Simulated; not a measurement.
# BN: a line through an energy map, part 2 of 2

One line of a two-coordinate grid on BN (P6_3mc, No. 186; 4 atoms in the cell): c/a of the conventional cell at fixed volume is varied, at shift of N3 along [0 0 1] = −0.20 Å.

DFT PBE, scalar-relativistic, plane waves, PAW. The steps go on from the part before.

**10. The run at (−0.20 Å, 1.654)**

input.yaml

```yaml
crystal:
  lattice:
    - [2.5546214126, 0.0, 0.0]
    - [-1.2773107063, 2.2123670403, 0.0]
    - [0.0, 0.0, 4.2245494609]
  atoms:
    - { symbol: B, position: [0.6666666667, 0.3333333333, 0.9998064452] }
    - { symbol: B, position: [0.3333333333, 0.6666666667, 0.4998064452] }
    - { symbol: "N", position: [0.6666666667, 0.3333333333, 0.5778512283] }
    - { symbol: "N", position: [0.3333333333, 0.6666666667, 0.0778512283] }
basis:
  ecutwfc: 520.0
kpoints:
  mp_grid: { grid: [12, 12, 6] }
hamiltonian:
  xc: pbe
scf:
  occupations: { method: gaussian, width: 0.05 }
output:
  forces: true
  stress: true
  eigenvalues: true
```

Launch:

```console
> dft run input.yaml --threads 1 --pin off --max-ram 2048MiB --backend cpu --events-out ev --progress --plain --runs-dir out
```

Log, cut to the lines that bear on the results:

```text
[...]
SCF converged after 6 iterations
Free energy (F): -1083.859054 eV
[...]
E sigma→0 (E₀):  -1083.859054 eV
Fermi energy:    14.627697 eV
[...]
--- Forces (eV/Å), atoms counted from 1 ---
  atom   1  B      0.00000000    -0.00000000    -2.52342619
  atom   2  B      0.00000000     0.00000000    -2.52342619
  atom   3  N      0.00000000     0.00000000     2.52343053
  atom   4  N     -0.00000000    -0.00000000     2.52343053
[...]
--- Stress (GPa, compression-positive) ---
        3.874157       0.000000      -0.000000
       -0.000000       3.874157       0.000000
       -0.000000       0.000000      21.448558
  P = ⅓ Tr σ = 9.7323 GPa (97.323 kbar)
--- Band table (eV; the first three rows and the last of 76) ---
  k-point 0: bands = ["-9.1666", "-5.0459", "0.7872", "8.5592", "8.5592", "10.2304", "10.2304", "12.3090", "18.9291", "19.9088", "19.9088", "20.5170"]
[...]
```

Run time: 4.6 s. Hardware: 1 thread of Arm Neoverse V1, shared host; peak memory 0.21 GiB.

On the map this point reads 159 meV/atom.

**11. Grid point (−0.20 Å, 1.680)**

input.yaml: that of step 10 with these lines changed.

```diff
@@ -2,5 +2,5 @@
   lattice:
-    - [2.5546214126, 0.0, 0.0]
-    - [-1.2773107063, 2.2123670403, 0.0]
-    - [0.0, 0.0, 4.2245494609]
+    - [2.541164548, 0.0, 0.0]
+    - [-1.270582274, 2.2007130538, 0.0]
+    - [0.0, 0.0, 4.2694105571]
   atoms:
```

Launch:

```console
> dft run input.yaml --threads 1 --pin off --max-ram 2048MiB --backend cpu --events-out ev --progress --plain --runs-dir out
```

Log, cut to the lines that bear on the results:

```text
Warning: RAYON_NUM_THREADS=1 ignored (pool sized by the plan → 1); use --threads N
[...]
[... 4 set-up lines as earlier in the session ...]
[...]
Crystal: 4 atoms, lattice volume = 23.876 Å³
Basis set: ecut = 520 eV, 651 PW (Γ), exchange–correlation on 40×40×64 points (8 copies of the dense FFT grid, shifted against one another)
Bands: 12, of which v1, the nominal top of the filled ones, is band 8 counted from 1 (7 counted from 0)
[... 2 set-up lines as earlier in the session ...]
k-points: 76 of 864 (time reversal used)
[...]
SCF iter   1: F=—  HF=-1083.878305 eV  |F-HF|=—  |Δ(HF+E_count)|=         —  Δρ=3.51e-3  dr2=1.06e-3  ethr=1.77e-3  ⟨swp⟩=5.8  Hψ=5103  notcnv=0
[...]
SCF iter   6: F=-1083.879237 eV  HF=-1083.879237 eV  |F-HF|=1.24e-10  |Δ(HF+E_count)|=   3.94e-9  Δρ=1.22e-6  dr2=1.76e-10  ethr=6.23e-11  ⟨swp⟩=1.7  Hψ=2824  notcnv=0
[...]
SCF converged after 6 iterations
Free energy (F): -1083.879237 eV
[...]
E sigma→0 (E₀):  -1083.879237 eV
Fermi energy:    14.477946 eV
[...]
--- Forces (eV/Å), atoms counted from 1 ---
  atom   1  B      0.00000000     0.00000000    -2.35149943
  atom   2  B      0.00000000     0.00000000    -2.35149943
  atom   3  N      0.00000000     0.00000000     2.35150453
  atom   4  N      0.00000000     0.00000000     2.35150453
[...]
--- Stress (GPa, compression-positive) ---
        8.991570       0.000000       0.000000
        0.000000       8.991570       0.000000
        0.000000       0.000000      17.074531
  P = ⅓ Tr σ = 11.6859 GPa (116.859 kbar)
--- Band table (eV; the first three rows and the last of 76) ---
  k-point 0: bands = ["-9.1870", "-5.2325", "0.7678", "8.6379", "8.6379", "10.2015", "10.2015", "12.1656", "18.5929", "20.0659", "20.0659", "20.8518"]
[...]
```

It took 2.6 s on 1 thread of Arm Neoverse V1, shared host; peak memory 0.3 GiB.

That is 154 meV/atom from the zero.

**12. Grid point (−0.20 Å, 1.707)**

input.yaml: that of step 11 with these lines changed.

```diff
@@ -2,5 +2,5 @@
   lattice:
-    - [2.541164548, 0.0, 0.0]
-    - [-1.270582274, 2.2007130538, 0.0]
-    - [0.0, 0.0, 4.2694105571]
+    - [2.5279428491, 0.0, 0.0]
+    - [-1.2639714246, 2.1892627267, 0.0]
+    - [0.0, 0.0, 4.3141872663]
   atoms:
@@ -22 +22,5 @@
   eigenvalues: true
+  write_density: true
+  write_potential: true
+  elf: true
+  volumetric_format: npy
```

Launch:

```console
> dft run input.yaml --threads 1 --pin off --max-ram 2048MiB --backend cpu --events-out ev --progress --plain --runs-dir out
```

Log:

```text
Warning: RAYON_NUM_THREADS=1 ignored (pool sized by the plan → 1); use --threads N
[... 9 set-up lines as earlier in the session ...]
Crystal: 4 atoms, lattice volume = 23.876 Å³
Basis set: ecut = 520 eV, 653 PW (Γ), exchange–correlation on 40×40×72 points (8 copies of the dense FFT grid, shifted against one another)
Bands: 12, of which v1, the nominal top of the filled ones, is band 8 counted from 1 (7 counted from 0)
[... 2 set-up lines as earlier in the session ...]
k-points: 76 of 864 (time reversal used)
[... 8 set-up lines as earlier in the session ...]
SCF iter   1: F=—  HF=-1083.883467 eV  |F-HF|=—  |Δ(HF+E_count)|=         —  Δρ=3.47e-3  dr2=9.68e-4  ethr=1.77e-3  ⟨swp⟩=5.7  Hψ=5044  notcnv=0
preconditioner: auto → none  [insulator: Δε(μ)=4.628 eV  Ē_g=17.213 eV  σ=0.050 eV  W_gap=1.00  n_scr=2 (ndim 8)  ℏωp=30.4 eV  f_vac=0.000  D(μ)=0.00/eV (n_scr^D=0)  ε∞_Penn≈4.1]
SCF iter   2: F=—  HF=-1083.884285 eV  |F-HF|=—  |Δ(HF+E_count)|=   8.18e-4  Δρ=1.74e-3  dr2=2.12e-4  ethr=6.05e-6  ⟨swp⟩=1.9  Hψ=2005  notcnv=0
SCF iter   3: F=—  HF=-1083.884571 eV  |F-HF|=—  |Δ(HF+E_count)|=   2.86e-4  Δρ=2.74e-4  dr2=1.09e-5  ethr=1.33e-6  ⟨swp⟩=2.6  Hψ=1560  notcnv=0
SCF iter   4: F=—  HF=-1083.884569 eV  |F-HF|=—  |Δ(HF+E_count)|=   2.09e-6  Δρ=5.96e-5  dr2=3.34e-7  ethr=6.79e-8  ⟨swp⟩=2.4  Hψ=1504  notcnv=0
iter 5 did not close the SCF: its close was put off for the readings that it lacked (scf_convergence_deferred on its scf_iter line)
SCF iter   5: F=-1083.884569 eV  HF=-1083.884569 eV  |F-HF|=9.78e-10  |Δ(HF+E_count)|=   2.30e-7  Δρ=9.95e-6  dr2=1.20e-8  ethr=2.09e-9  ⟨swp⟩=2.0  Hψ=1512  notcnv=0
SCF iter   6: F=-1083.884569 eV  HF=-1083.884569 eV  |F-HF|=1.12e-10  |Δ(HF+E_count)|=   4.86e-9  Δρ=1.55e-6  dr2=2.78e-10  ethr=7.49e-11  ⟨swp⟩=5.1  Hψ=4924  notcnv=0
SCF 1 converged in 6 iterations: F = -1083.884569 eV  dr2 = 2.78e-10
SCF converged after 6 iterations
Free energy (F): -1083.884569 eV
Harris-Foulkes:  -1083.884569 eV  (|F-HF|=1.12e-10)
Internal energy: -1083.884569 eV  (E = F + TS)
E sigma→0 (E₀):  -1083.884569 eV
Fermi energy:    14.319586 eV
--- Per-component energies (eV) ---
  E_band       = 49.361714
  E_kinetic    = 372.235075
  E_local      = -365.763286  (includes V_loc(G=0)·N_el)
  E_nonlocal   = 114.542550
  E_hartree    = 103.134029
  E_xc         = -186.981156
  E_vxc        = -232.538777  (∫ρ·V_xc dr)
  E_paw        = -413.341389  (= ΣΔE_a)
  E_vpaw       = -45.382020  (= ΣTr[D̂ρ^β])
  E_aug_tail   = 0.000019  (compensation charges beyond the density's cutoff)
  E_ewald      = -707.710412
  E_smearing   = -0.000000  (= −TS)
  E_closure    = -0.000000  (closes the sum)
  Σ components = -1083.884569   (vs F -1083.884569, Δ=0.00e0)
--- Forces (eV/Å), atoms counted from 1 ---
  atom   1  B      0.00000000     0.00000000    -2.16768886
  atom   2  B     -0.00000000    -0.00000000    -2.16768886
  atom   3  N      0.00000000    -0.00000000     2.16769324
  atom   4  N      0.00000000     0.00000000     2.16769324
  max |Σ_I F_I| component: 8.75e-6 eV/Å
--- Stress (GPa, compression-positive) ---
       14.249397       0.000000       0.000000
        0.000000      14.249397       0.000000
        0.000000       0.000000      13.036259
  P = ⅓ Tr σ = 13.8450 GPa (138.450 kbar)
--- Band table (eV; the first three rows and the last of 76) ---
  k-point 0: bands = ["-9.2096", "-5.4163", "0.7494", "8.7144", "8.7144", "10.1765", "10.1765", "12.0042", "18.2691", "20.2219", "20.2219", "21.1846"]
  k-point 1: bands = ["-9.0515", "-5.8951", "1.5355", "8.8015", "8.8015", "10.0657", "10.0657", "10.8374", "19.0384", "20.3497", "20.3497", "21.1574"]
  k-point 2: bands = ["-8.5843", "-6.8717", "3.4182", "8.4399", "9.0463", "9.0463", "9.7738", "9.7738", "20.2093", "20.7192", "20.7192", "21.0659"]
  k-point 75: bands = ["-3.8746", "-3.8746", "2.3823", "2.3823", "2.7590", "2.7590", "9.2333", "9.2333", "17.7635", "17.7635", "22.3396", "22.3396"]
```

Wall time 4 s (1 thread of Arm Neoverse V1, shared host); peak memory 0.27 GiB.

Density in a lattice plane of the grid's cell (edges 2.53 and 4.31 Å, at 0.333 of the third edge), which holds B and N.

Values in e/Å³, 12 rows by 8 columns:
```
0.44 0.39 0.41 0.49 0.58 0.54 0.56 0.55
0.24 0.17 0.19 0.28 0.47 0.64 0.60 0.40
0.27 0.16 0.18 0.36 0.76 1.17 1.05 0.60
0.54 0.30 0.34 0.74 1.81 2.88 2.59 1.38
0.89 0.50 0.57 1.21 2.82 3.67 3.58 2.24
0.84 0.53 0.59 1.06 2.18 3.16 2.92 1.74
0.44 0.35 0.37 0.51 0.79 1.05 0.97 0.68
0.24 0.24 0.24 0.24 0.26 0.28 0.27 0.25
0.27 0.32 0.32 0.26 0.21 0.18 0.19 0.21
0.54 0.64 0.63 0.52 0.43 0.37 0.37 0.44
0.89 0.98 0.98 0.90 0.78 0.56 0.62 0.81
0.84 0.83 0.84 0.88 0.79 0.37 0.51 0.85
```
Columns run along the first of these edges and rows up along the second, over one cell in 8 and 12 even steps from the bottom left corner. Atoms in the plane (fractional): B at (0.67, 1.00), N at (0.67, 0.58).

ELF in the same plane.

Ten even steps from ' ' (0.01) to '@' (0.86):
```
####****####++--..    ..==**
==============--::::::::--==
::........::--++******++==--
..      ..::==**%%@@@@%%**--
--..    ..--**%%@@@@@@@@##++
++::....--**##%%@@@@@@@@%%##
##==::--++##%%%%**++++##%%%%
%%++--==**%%@@##==..::++%%@@
@@**====##@@@@##==..::++%%@@
%%**--==##@@@@%%##++**##@@@@
##==----++##%%%%%%%%%%%%@@%%
==--::::--++****########**++
::::::::::::::----------::::
..::--::::......        ....
--======--::....        ..::
++++****++====--::....::--==
##########****++--::::--++**
%%%%####%%%%##++--....--**%%
@@%%%%%%%%%%##++::    ::**%%
%%%%##%%%%%%##==..    ..++%%
```
Columns run along the first of these edges and rows up along the second, over one cell in 14 and 20 even steps from the bottom left corner. Atoms in the plane (fractional): B at (0.67, 1.00), N at (0.67, 0.58).

Both are smooth fields of the valence electrons: close to the nuclei they are not physical.

The highest ELF values outside the cores: 0.93 on the N–B line, 0.7 Å from N.

Energy on the map's scale: 153 meV/atom.

**13. The run at (−0.20 Å, 1.733)**

input.yaml: that of step 12 with these lines changed.

```diff
@@ -2,5 +2,5 @@
   lattice:
-    - [2.5279428491, 0.0, 0.0]
-    - [-1.2639714246, 2.1892627267, 0.0]
-    - [0.0, 0.0, 4.3141872663]
+    - [2.5149920951, 0.0, 0.0]
+    - [-1.2574960475, 2.1780470446, 0.0]
+    - [0.0, 0.0, 4.3587327999]
   atoms:
@@ -22,5 +22 @@
   eigenvalues: true
-  write_density: true
-  write_potential: true
-  elf: true
-  volumetric_format: npy
```

Launch:

```console
> dft run input.yaml --threads 1 --pin off --max-ram 2048MiB --backend cpu --events-out ev --progress --plain --runs-dir out
```

Log, cut to the lines that bear on the results:

```text
[...]
SCF converged after 6 iterations
Free energy (F): -1083.875744 eV
[...]
E sigma→0 (E₀):  -1083.875744 eV
Fermi energy:    14.154888 eV
[...]
--- Forces (eV/Å), atoms counted from 1 ---
  atom   1  B      0.00000000     0.00000000    -1.97495212
  atom   2  B     -0.00000000    -0.00000000    -1.97495212
  atom   3  N     -0.00000000    -0.00000000     1.97495655
  atom   4  N      0.00000000     0.00000000     1.97495655
[...]
--- Stress (GPa, compression-positive) ---
       19.626623       0.000000       0.000000
        0.000000      19.626623       0.000000
        0.000000      -0.000000       9.316893
  P = ⅓ Tr σ = 16.1900 GPa (161.900 kbar)
--- Band table (eV; the first three rows and the last of 76) ---
  k-point 0: bands = ["-9.2342", "-5.5965", "0.7319", "8.7888", "8.7888", "10.1557", "10.1557", "11.8277", "17.9586", "20.3761", "20.3761", "21.5139"]
[...]
```

Run time: 2.8 s. Hardware: 1 thread of Arm Neoverse V1, shared host; peak memory 0.3 GiB.

That is 155 meV/atom from the zero.

**14. Grid point (−0.20 Å, 1.786)**

input.yaml: that of step 13 with these lines changed.

```diff
@@ -2,5 +2,5 @@
   lattice:
-    - [2.5149920951, 0.0, 0.0]
-    - [-1.2574960475, 2.1780470446, 0.0]
-    - [0.0, 0.0, 4.3587327999]
+    - [2.4899120878, 0.0, 0.0]
+    - [-1.2449560439, 2.1563271213, 0.0]
+    - [0.0, 0.0, 4.4469829889]
   atoms:
```

Launch:

```console
> dft run input.yaml --threads 1 --pin off --max-ram 2048MiB --backend cpu --events-out ev --progress --plain --runs-dir out
```

Log, cut to the lines that bear on the results:

```text
Warning: RAYON_NUM_THREADS=1 ignored (pool sized by the plan → 1); use --threads N
[...]
[... 4 set-up lines as earlier in the session ...]
[...]
Crystal: 4 atoms, lattice volume = 23.876 Å³
Basis set: ecut = 520 eV, 665 PW (Γ), exchange–correlation on 40×40×72 points (8 copies of the dense FFT grid, shifted against one another)
Bands: 12, of which v1, the nominal top of the filled ones, is band 8 counted from 1 (7 counted from 0)
[... 2 set-up lines as earlier in the session ...]
k-points: 76 of 864 (time reversal used)
[...]
SCF iter   1: F=—  HF=-1083.817298 eV  |F-HF|=—  |Δ(HF+E_count)|=         —  Δρ=3.62e-3  dr2=9.86e-4  ethr=1.77e-3  ⟨swp⟩=5.9  Hψ=5130  notcnv=0
[...]
SCF iter   6: F=-1083.818553 eV  HF=-1083.818553 eV  |F-HF|=1.37e-10  |Δ(HF+E_count)|=   9.43e-9  Δρ=9.32e-7  dr2=9.48e-11  ethr=2.81e-11  ⟨swp⟩=1.2  Hψ=2775  notcnv=0
[...]
SCF converged after 6 iterations
Free energy (F): -1083.818553 eV
[...]
E sigma→0 (E₀):  -1083.818553 eV
Fermi energy:    13.839176 eV
[...]
--- Forces (eV/Å), atoms counted from 1 ---
  atom   1  B      0.00000000    -0.00000000    -1.57217644
  atom   2  B      0.00000000     0.00000000    -1.57217644
  atom   3  N      0.00000000     0.00000000     1.57218170
  atom   4  N      0.00000000     0.00000000     1.57218170
[...]
--- Stress (GPa, compression-positive) ---
       30.702605      -0.000000      -0.000000
       -0.000000      30.702605       0.000000
       -0.000000       0.000000       2.731225
  P = ⅓ Tr σ = 21.3788 GPa (213.788 kbar)
--- Band table (eV; the first three rows and the last of 76) ---
  k-point 0: bands = ["-9.2889", "-5.9455", "0.6993", "8.9316", "8.9316", "10.1255", "10.1255", "11.4393", "17.3748", "20.6785", "20.6785", "22.1607"]
[...]
```

Wall time 2.8 s (1 thread of Arm Neoverse V1, shared host); peak memory 0.3 GiB.

That is 169 meV/atom from the zero.

**15. The line in numbers**

What follows sums up all 2 parts.

```
c/a of the conventional cell at fixed volume  step  energy (meV/atom)  slope (meV/atom per unit)  pressure (GPa)  band gap on the k-mesh (eV)  largest force on an atom (eV/Å)
                                       1.521     3                249                      −1134             3.5                         4.10                             3.12
                                       1.548     5                221                       −937             4.2                         4.32                             3.05
                                       1.574     6                199                       −753             5.2                         4.57                             2.95
                                       1.601     7                181                       −580             6.5                         4.72                             2.82
                                       1.627     8                168                       −417             8.0                         4.67                             2.68
                                       1.654    10                159                       −264             9.7                         4.64                             2.52
                                       1.680    11                154                       −119            11.7                         4.63                             2.35
                                       1.707    12                153                         18            13.8                         4.63                             2.17
                                       1.733    13                155                        148            16.2                         4.66                             1.98
                                       1.786    14                169                        389            21.4                         4.70                             1.57
```

Energies count from the relaxed crystal. Slopes come from the forces (and the stress, where the cell changes), not from differences of energies.

```csv
run,outcome
"step 4, run with chi_scale 0.3, preconditioner local_kerker, mixing.algorithm msr1, mixing.beta 0.7, mixing.ndim 4 (against step 3)",0.0 meV/atom
"step 9, run with lower_state_search light (against step 8)",0.0 meV/atom
```

Along the line the energy is lowest at 1.707, 153 meV/atom from the zero. A fit to energies and slopes at the lowest point and its two neighbours puts the minimum at 1.7032, with a curvature of about 5100 meV/atom per (unit)². The highest point computed, at 1.521, lies 96 meV/atom above the lowest. This is one cut through a surface in two coordinates; the map's lowest point lies off it. A rigid map gives upper bounds: relaxing the other coordinates can only lower a point.

These are semilocal Kohn-Sham gaps, which aren't the measured quantity. Such gaps usually fall short of the measured ones.
